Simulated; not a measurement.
**GeH₄OSi: Born-Oppenheimer dynamics**

Aim: follow GeH₄OSi for 20 steps at constant energy (300 K) and see how far bonds stretch and how energy moves between motion and potential.

Method: PBE/def2-SVP; program: unnamed code, Gaussian basis.

## Step 1: The geometry

The structure was relaxed beforehand with PBE0-D4 in a triple-zeta def2 set.

7 atoms, charge 0, spin multiplicity 1.

Atoms are counted from 1 here; the program's logs count them from 0.

Bond lengths: O1–Si2 1.651 Å, O1–Ge3 1.891 Å, Si2–Ge3 2.256 Å, Si2–H4 1.484 Å, Si2–H5 1.484 Å, Ge3–H6 1.535 Å, Ge3–H7 1.535 Å. Angles: Si2–O1–Ge3 78.8°, O1–Si2–Ge3 55.3°, O1–Si2–H4 117.1°, O1–Si2–H5 117.1°, Ge3–Si2–H4 122.7°, Ge3–Si2–H5 122.7°, H4–Si2–H5 110.7°, O1–Ge3–Si2 45.9°, O1–Ge3–H6 108.7°, O1–Ge3–H7 108.7°, Si2–Ge3–H6 123.7°, Si2–Ge3–H7 123.7°, H6–Ge3–H7 111.5°.

## Step 2: Dynamics

Input file in.yaml:

```yaml
crystal:
  periodic: [false, false, false]
  atoms:
    - {symbol: O, position_ang: [-0.786791, -0.552880, 0.729021]}
    - {symbol: Si, position_ang: [-0.645418, -0.260116, -0.889406]}
    - {symbol: Ge, position_ang: [0.858201, 0.377757, 0.666977]}
    - {symbol: H, position_ang: [-0.435159, -1.434450, -1.772127]}
    - {symbol: H, position_ang: [-1.621318, 0.681001, -1.493054]}
    - {symbol: H, position_ang: [0.729196, 1.659922, 1.501459]}
    - {symbol: H, position_ang: [1.962490, -0.539333, 1.211430]}
basis:
  gaussian: {orbitals: def2-SVP}
hamiltonian: {xc: {name: PBE}}
md: {timestep: 1 fs, n_steps: 20, ensemble: nve, temperature: 300, initial_velocities: maxwell_boltzmann, seed: 844}
```

Run with:

```
> dft run in.yaml --threads 2 --pin off --events-out ev --progress --plain --max-ram 4352MiB
```

The log of the run:

```text
Functional definition: PBE
  name "PBE"
  cite "Perdew, Burke & Ernzerhof, Phys. Rev. Lett. 77, 3865 (1996) doi:10.1103/PhysRevLett.77.3865"
  parent pbe
  parameter kappa = 0.804
  parameter beta = 0.06672455060314922
  exchange = pbe_x(kappa = kappa, mu = beta*pi^2/3)
  correlation = pbe_c(beta = beta)
922 factors; their error is unknown
mean field evaluation 1: about -66474.6497 eV, gradient 6.2e1 eV
mean field evaluation 2: about -66361.5046 eV, gradient 2.0e2 eV
mean field evaluation 4: about -66481.1278 eV, gradient 1.5e1 eV
mean field evaluation 8: about -66481.6549 eV, gradient 7.9e-2 eV
mean field evaluation 16: about -66481.5866 eV, gradient 2.0e-5 eV
mean field -66481.58658020 eV, -2443.1532439843 hartree, gradient 2.0e-5 eV, S^2 0.000000; 0 other end points of the search recorded, 0 dependent functions left out
the calculation of the forces begins
reference -66481.58661409 eV, -2443.1532452299 hartree; 29, 29 occupied and 55, 55 virtual orbitals, 922 factors
md step     0: t =     0.00 fs  T =   300.0 K  F+E_penalty+E_count = -66481.58658020 eV  E_kin = 0.193890 eV  conserved = -66481.39269020 eV  (25 SCF iters)
these checks for a lower state are left out or cut short: starts, cluster_reference, orbital_swaps, neighbouring_geometries, increment
922 factors; their error is unknown
mean field -66481.58394715 eV, -2443.1531472215 hartree, gradient 2.4e-5 eV, S^2 0.000000; 0 other end points of the search recorded, 0 dependent functions left out
the calculation of the forces begins
reference -66481.58398099 eV, -2443.1531484653 hartree; 29, 29 occupied and 55, 55 virtual orbitals, 922 factors
md step     1: t =     1.00 fs  T =   295.9 K  F+E_penalty+E_count = -66481.58394715 eV  E_kin = 0.191246 eV  conserved = -66481.39270117 eV  (27 SCF iters)
these checks for a lower state are left out or cut short: starts, cluster_reference, orbital_swaps, neighbouring_geometries, increment
922 factors; their error is unknown
mean field -66481.57341477 eV, -2443.1527601638 hartree, gradient 1.9e-5 eV, S^2 0.000000; 0 other end points of the search recorded, 0 dependent functions left out
the calculation of the forces begins
reference -66481.57344857 eV, -2443.1527614061 hartree; 29, 29 occupied and 55, 55 virtual orbitals, 922 factors
md step     2: t =     2.00 fs  T =   280.0 K  F+E_penalty+E_count = -66481.57341477 eV  E_kin = 0.180994 eV  conserved = -66481.39242066 eV  (27 SCF iters)
these checks for a lower state are left out or cut short: starts, cluster_reference, orbital_swaps, neighbouring_geometries, increment
922 factors; their error is unknown
mean field evaluation 32: about -66481.6280 eV, gradient 2.9e-3 eV
mean field -66481.55930325 eV, -2443.1522415750 hartree, gradient 2.0e-5 eV, S^2 0.000000; 0 other end points of the search recorded, 0 dependent functions left out
the calculation of the forces begins
reference -66481.55933703 eV, -2443.1522428163 hartree; 29, 29 occupied and 55, 55 virtual orbitals, 922 factors
md step     3: t =     3.00 fs  T =   258.7 K  F+E_penalty+E_count = -66481.55930325 eV  E_kin = 0.167200 eV  conserved = -66481.39210325 eV  (28 SCF iters)
these checks for a lower state are left out or cut short: starts, cluster_reference, orbital_swaps, neighbouring_geometries, increment
922 factors; their error is unknown
mean field -66481.54651342 eV, -2443.1517715575 hartree, gradient 2.0e-5 eV, S^2 0.000000; 0 other end points of the search recorded, 0 dependent functions left out
the calculation of the forces begins
reference -66481.54654718 eV, -2443.1517727982 hartree; 29, 29 occupied and 55, 55 virtual orbitals, 922 factors
md step     4: t =     4.00 fs  T =   239.1 K  F+E_penalty+E_count = -66481.54651342 eV  E_kin = 0.154522 eV  conserved = -66481.39199127 eV  (27 SCF iters)
these checks for a lower state are left out or cut short: starts, cluster_reference, orbital_swaps, neighbouring_geometries, increment
922 factors; their error is unknown
mean field -66481.53693345 eV, -2443.1514195000 hartree, gradient 2.1e-5 eV, S^2 0.000000; 0 other end points of the search recorded, 0 dependent functions left out
the calculation of the forces begins
reference -66481.53696720 eV, -2443.1514207403 hartree; 29, 29 occupied and 55, 55 virtual orbitals, 922 factors
md step     5: t =     5.00 fs  T =   224.1 K  F+E_penalty+E_count = -66481.53693345 eV  E_kin = 0.144845 eV  conserved = -66481.39208803 eV  (28 SCF iters)
these checks for a lower state are left out or cut short: starts, cluster_reference, orbital_swaps, neighbouring_geometries, increment
922 factors; their error is unknown
mean field -66481.52923245 eV, -2443.1511364937 hartree, gradient 2.1e-5 eV, S^2 0.000000; 0 other end points of the search recorded, 0 dependent functions left out
the calculation of the forces begins
reference -66481.52926619 eV, -2443.1511377336 hartree; 29, 29 occupied and 55, 55 virtual orbitals, 922 factors
md step     6: t =     6.00 fs  T =   212.0 K  F+E_penalty+E_count = -66481.52923245 eV  E_kin = 0.136999 eV  conserved = -66481.39223380 eV  (29 SCF iters)
these checks for a lower state are left out or cut short: starts, cluster_reference, orbital_swaps, neighbouring_geometries, increment
922 factors; their error is unknown
mean field evaluation 64: about -66481.5211 eV, gradient 2.0e-5 eV
mean field -66481.52108696 eV, -2443.1508371522 hartree, gradient 2.0e-5 eV, S^2 0.000000; 0 other end points of the search recorded, 0 dependent functions left out
the calculation of the forces begins
reference -66481.52112069 eV, -2443.1508383917 hartree; 29, 29 occupied and 55, 55 virtual orbitals, 922 factors
md step     7: t =     7.00 fs  T =   199.2 K  F+E_penalty+E_count = -66481.52108696 eV  E_kin = 0.128768 eV  conserved = -66481.39231852 eV  (28 SCF iters)
these checks for a lower state are left out or cut short: starts, cluster_reference, orbital_swaps, neighbouring_geometries, increment
922 factors; their error is unknown
mean field -66481.51092623 eV, -2443.1504637522 hartree, gradient 2.0e-5 eV, S^2 0.000000; 0 other end points of the search recorded, 0 dependent functions left out
the calculation of the forces begins
reference -66481.51095994 eV, -2443.1504649912 hartree; 29, 29 occupied and 55, 55 virtual orbitals, 922 factors
md step     8: t =     8.00 fs  T =   183.5 K  F+E_penalty+E_count = -66481.51092623 eV  E_kin = 0.118590 eV  conserved = -66481.39233607 eV  (28 SCF iters)
these checks for a lower state are left out or cut short: starts, cluster_reference, orbital_swaps, neighbouring_geometries, increment
922 factors; their error is unknown
mean field -66481.49825125 eV, -2443.1499979554 hartree, gradient 1.9e-5 eV, S^2 0.000000; 0 other end points of the search recorded, 0 dependent functions left out
the calculation of the forces begins
reference -66481.49828495 eV, -2443.1499991938 hartree; 29, 29 occupied and 55, 55 virtual orbitals, 922 factors
md step     9: t =     9.00 fs  T =   163.9 K  F+E_penalty+E_count = -66481.49825125 eV  E_kin = 0.105951 eV  conserved = -66481.39230015 eV  (29 SCF iters)
these checks for a lower state are left out or cut short: starts, cluster_reference, orbital_swaps, neighbouring_geometries, increment
922 factors; their error is unknown
mean field -66481.48358125 eV, -2443.1494588430 hartree, gradient 1.9e-5 eV, S^2 0.000000; 0 other end points of the search recorded, 0 dependent functions left out
the calculation of the forces begins
reference -66481.48361494 eV, -2443.1494600809 hartree; 29, 29 occupied and 55, 55 virtual orbitals, 922 factors
md step    10: t =    10.00 fs  T =   141.4 K  F+E_penalty+E_count = -66481.48358125 eV  E_kin = 0.091399 eV  conserved = -66481.39218195 eV  (29 SCF iters)
these checks for a lower state are left out or cut short: starts, cluster_reference, orbital_swaps, neighbouring_geometries, increment
922 factors; their error is unknown
mean field -66481.46886690 eV, -2443.1489181003 hartree, gradient 1.8e-5 eV, S^2 0.000000; 0 other end points of the search recorded, 0 dependent functions left out
the calculation of the forces begins
reference -66481.46890057 eV, -2443.1489193378 hartree; 29, 29 occupied and 55, 55 virtual orbitals, 922 factors
md step    11: t =    11.00 fs  T =   119.0 K  F+E_penalty+E_count = -66481.46886690 eV  E_kin = 0.076913 eV  conserved = -66481.39195389 eV  (29 SCF iters)
these checks for a lower state are left out or cut short: starts, cluster_reference, orbital_swaps, neighbouring_geometries, increment
922 factors; their error is unknown
mean field evaluation 96: about -66481.4577 eV, gradient 7.0e-2 eV
mean field -66481.45775261 eV, -2443.1485096579 hartree, gradient 1.8e-5 eV, S^2 0.000000; 0 other end points of the search recorded, 0 dependent functions left out
the calculation of the forces begins
reference -66481.45778629 eV, -2443.1485108954 hartree; 29, 29 occupied and 55, 55 virtual orbitals, 922 factors
md step    12: t =    12.00 fs  T =   102.2 K  F+E_penalty+E_count = -66481.45775261 eV  E_kin = 0.066068 eV  conserved = -66481.39168510 eV  (29 SCF iters)
these checks for a lower state are left out or cut short: starts, cluster_reference, orbital_swaps, neighbouring_geometries, increment
922 factors; their error is unknown
mean field -66481.45436156 eV, -2443.1483850390 hartree, gradient 1.7e-5 eV, S^2 0.000000; 0 other end points of the search recorded, 0 dependent functions left out
the calculation of the forces begins
reference -66481.45439525 eV, -2443.1483862772 hartree; 29, 29 occupied and 55, 55 virtual orbitals, 922 factors
md step    13: t =    13.00 fs  T =    97.2 K  F+E_penalty+E_count = -66481.45436156 eV  E_kin = 0.062798 eV  conserved = -66481.39156362 eV  (29 SCF iters)
these checks for a lower state are left out or cut short: starts, cluster_reference, orbital_swaps, neighbouring_geometries, increment
922 factors; their error is unknown
mean field -66481.46043961 eV, -2443.1486084031 hartree, gradient 1.7e-5 eV, S^2 0.000000; 0 other end points of the search recorded, 0 dependent functions left out
the calculation of the forces begins
reference -66481.46047334 eV, -2443.1486096429 hartree; 29, 29 occupied and 55, 55 virtual orbitals, 922 factors
md step    14: t =    14.00 fs  T =   106.3 K  F+E_penalty+E_count = -66481.46043961 eV  E_kin = 0.068681 eV  conserved = -66481.39175888 eV  (28 SCF iters)
these checks for a lower state are left out or cut short: starts, cluster_reference, orbital_swaps, neighbouring_geometries, increment
922 factors; their error is unknown
mean field -66481.47298361 eV, -2443.1490693867 hartree, gradient 1.8e-5 eV, S^2 0.000000; 0 other end points of the search recorded, 0 dependent functions left out
the calculation of the forces begins
reference -66481.47301741 eV, -2443.1490706289 hartree; 29, 29 occupied and 55, 55 virtual orbitals, 922 factors
md step    15: t =    15.00 fs  T =   125.0 K  F+E_penalty+E_count = -66481.47298361 eV  E_kin = 0.080772 eV  conserved = -66481.39221131 eV  (28 SCF iters)
these checks for a lower state are left out or cut short: starts, cluster_reference, orbital_swaps, neighbouring_geometries, increment
922 factors; their error is unknown
mean field evaluation 128: about -66481.4852 eV, gradient 1.8e-5 eV
mean field -66481.48524899 eV, -2443.1495201311 hartree, gradient 1.8e-5 eV, S^2 0.000000; 0 other end points of the search recorded, 0 dependent functions left out
the calculation of the forces begins
reference -66481.48528287 eV, -2443.1495213763 hartree; 29, 29 occupied and 55, 55 virtual orbitals, 922 factors
md step    16: t =    16.00 fs  T =   143.3 K  F+E_penalty+E_count = -66481.48524899 eV  E_kin = 0.092635 eV  conserved = -66481.39261414 eV  (28 SCF iters)
these checks for a lower state are left out or cut short: starts, cluster_reference, orbital_swaps, neighbouring_geometries, increment
922 factors; their error is unknown
mean field -66481.49132701 eV, -2443.1497434944 hartree, gradient 1.9e-5 eV, S^2 0.000000; 0 other end points of the search recorded, 0 dependent functions left out
the calculation of the forces begins
reference -66481.49136099 eV, -2443.1497447431 hartree; 29, 29 occupied and 55, 55 virtual orbitals, 922 factors
922 factors; their error is unknown
mean field -66481.49132701 eV, -2443.1497434944 hartree, gradient 1.9e-5 eV, S^2 0.000000; 1 other end points of the search recorded, 0 dependent functions left out
the calculation of the forces begins
reference -66481.49136099 eV, -2443.1497447431 hartree; 29, 29 occupied and 55, 55 virtual orbitals, 922 factors
md step    17: t =    17.00 fs  T =   152.7 K  F+E_penalty+E_count = -66481.49132701 eV  E_kin = 0.098670 eV  conserved = -66481.39265698 eV  (27 SCF iters)
these checks for a lower state are left out or cut short: starts, cluster_reference, orbital_swaps, neighbouring_geometries, increment
922 factors; their error is unknown
mean field evaluation 160: about -66481.4907 eV, gradient 2.0e-5 eV
mean field -66481.49067025 eV, -2443.1497193588 hartree, gradient 2.0e-5 eV, S^2 0.000000; 0 other end points of the search recorded, 0 dependent functions left out
the calculation of the forces begins
reference -66481.49070432 eV, -2443.1497206109 hartree; 29, 29 occupied and 55, 55 virtual orbitals, 922 factors
md step    18: t =    18.00 fs  T =   152.2 K  F+E_penalty+E_count = -66481.49067025 eV  E_kin = 0.098347 eV  conserved = -66481.39232341 eV  (29 SCF iters)
these checks for a lower state are left out or cut short: starts, cluster_reference, orbital_swaps, neighbouring_geometries, increment
922 factors; their error is unknown
mean field -66481.48828406 eV, -2443.1496316681 hartree, gradient 2.1e-5 eV, S^2 0.000000; 0 other end points of the search recorded, 0 dependent functions left out
the calculation of the forces begins
reference -66481.48831822 eV, -2443.1496329232 hartree; 29, 29 occupied and 55, 55 virtual orbitals, 922 factors
md step    19: t =    19.00 fs  T =   149.1 K  F+E_penalty+E_count = -66481.48828406 eV  E_kin = 0.096364 eV  conserved = -66481.39192006 eV  (28 SCF iters)
these checks for a lower state are left out or cut short: starts, cluster_reference, orbital_swaps, neighbouring_geometries, increment
922 factors; their error is unknown
mean field -66481.49024524 eV, -2443.1497037401 hartree, gradient 2.1e-5 eV, S^2 0.000000; 0 other end points of the search recorded, 0 dependent functions left out
the calculation of the forces begins
reference -66481.49027947 eV, -2443.1497049978 hartree; 29, 29 occupied and 55, 55 virtual orbitals, 922 factors
922 factors; their error is unknown
mean field evaluation 192: about -66481.4902 eV, gradient 8.2e-4 eV
mean field -66481.49024524 eV, -2443.1497037401 hartree, gradient 2.1e-5 eV, S^2 0.000000; 1 other end points of the search recorded, 0 dependent functions left out
the calculation of the forces begins
reference -66481.49027947 eV, -2443.1497049978 hartree; 29, 29 occupied and 55, 55 virtual orbitals, 922 factors
md step    20: t =    20.00 fs  T =   152.4 K  F+E_penalty+E_count = -66481.49024524 eV  E_kin = 0.098472 eV  conserved = -66481.39177367 eV  (28 SCF iters)
Total energy: -66481.49027947 eV, -2443.1497049978 hartree
Atom 0 at    -0.846133    -0.578743     0.793572 Å, force     0.438685     0.173044    -1.300216 eV/Å
Atom 1 at    -0.632759    -0.246254    -0.890939 Å, force    -0.811206    -0.336508    -0.083140 eV/Å
Atom 2 at     0.866227     0.377534     0.653753 Å, force     0.244406    -0.586781     0.680220 eV/Å
Atom 3 at    -0.179929    -1.302238    -1.892213 Å, force    -0.248483     0.046743     0.335246 eV/Å
Atom 4 at    -1.711572     0.636046    -1.536443 Å, force     0.437693    -0.211454     0.244202 eV/Å
Atom 5 at     0.627189     1.621540     1.468686 Å, force     0.024650     0.726760     0.431477 eV/Å
Atom 6 at     1.910372    -0.547858     1.378688 Å, force    -0.085744     0.188196    -0.307788 eV/Å
Dipole moment:     0.244872     0.167252    -0.279774 e Å
```

Run time: 22 s. Hardware: 2 threads of Arm Neoverse V2, shared host.

## Step 3: The trajectory

Step by step, with energies from the first frame:

```tsv
time (fs)	T (K)	potential (meV)	conserved (meV)	Ge3–H6 (Å)
0.0	300	0.0	0.00	1.535
1.0	296	2.6	-0.01	1.518
2.0	280	13.2	0.27	1.506
3.0	259	27.3	0.59	1.503
4.0	239	40.1	0.70	1.508
5.0	224	49.6	0.60	1.520
6.0	212	57.3	0.46	1.539
7.0	199	65.5	0.37	1.560
8.0	183	75.7	0.35	1.580
9.0	164	88.3	0.39	1.597
10.0	141	103.0	0.51	1.608
11.0	119	117.7	0.74	1.612
12.0	102	128.8	1.00	1.609
13.0	97	132.2	1.13	1.598
14.0	106	126.1	0.93	1.582
15.0	125	113.6	0.48	1.562
16.0	143	101.3	0.08	1.541
17.0	153	95.3	0.03	1.523
18.0	152	95.9	0.37	1.509
19.0	149	98.3	0.77	1.503
20.0	152	96.3	0.92	1.506
```

Positions (Å) and forces (eV/Å) at 20.0 fs:

```xyz
7

O    -0.846   -0.579    0.794    0.439    0.173   -1.300
Si   -0.633   -0.246   -0.891   -0.811   -0.337   -0.083
Ge    0.866    0.378    0.654    0.244   -0.587    0.680
H    -0.180   -1.302   -1.892   -0.248    0.047    0.335
H    -1.712    0.636   -1.536    0.438   -0.211    0.244
H     0.627    1.622    1.469    0.025    0.727    0.431
H     1.910   -0.548    1.379   -0.086    0.188   -0.308
```

## Step 4: Summary of results

```
                              quantity                         value
                                length            20 steps of 1.0 fs
     temperature, first and last frame                    300, 152 K
              temperature, second half  mean 131 K, from 97 to 153 K
                swing of the potential                       132 meV
largest change of the conserved energy                      1.13 meV
                       range of Ge3–H6              1.503 to 1.612 Å
```

What this shows: From 300 K at the start the temperature swings between 97 and 300 K: with 7 atoms it has no steady value yet; starting near a minimum, about half of the kinetic energy flows into the potential. The conserved energy moves by 1.13 meV, 0.9 % of the potential's swing, so the step is short enough for this stretch. Ge3–H6 swings most, by 0.11 Å; no bond breaks. A run of 20 fs gives no averages.
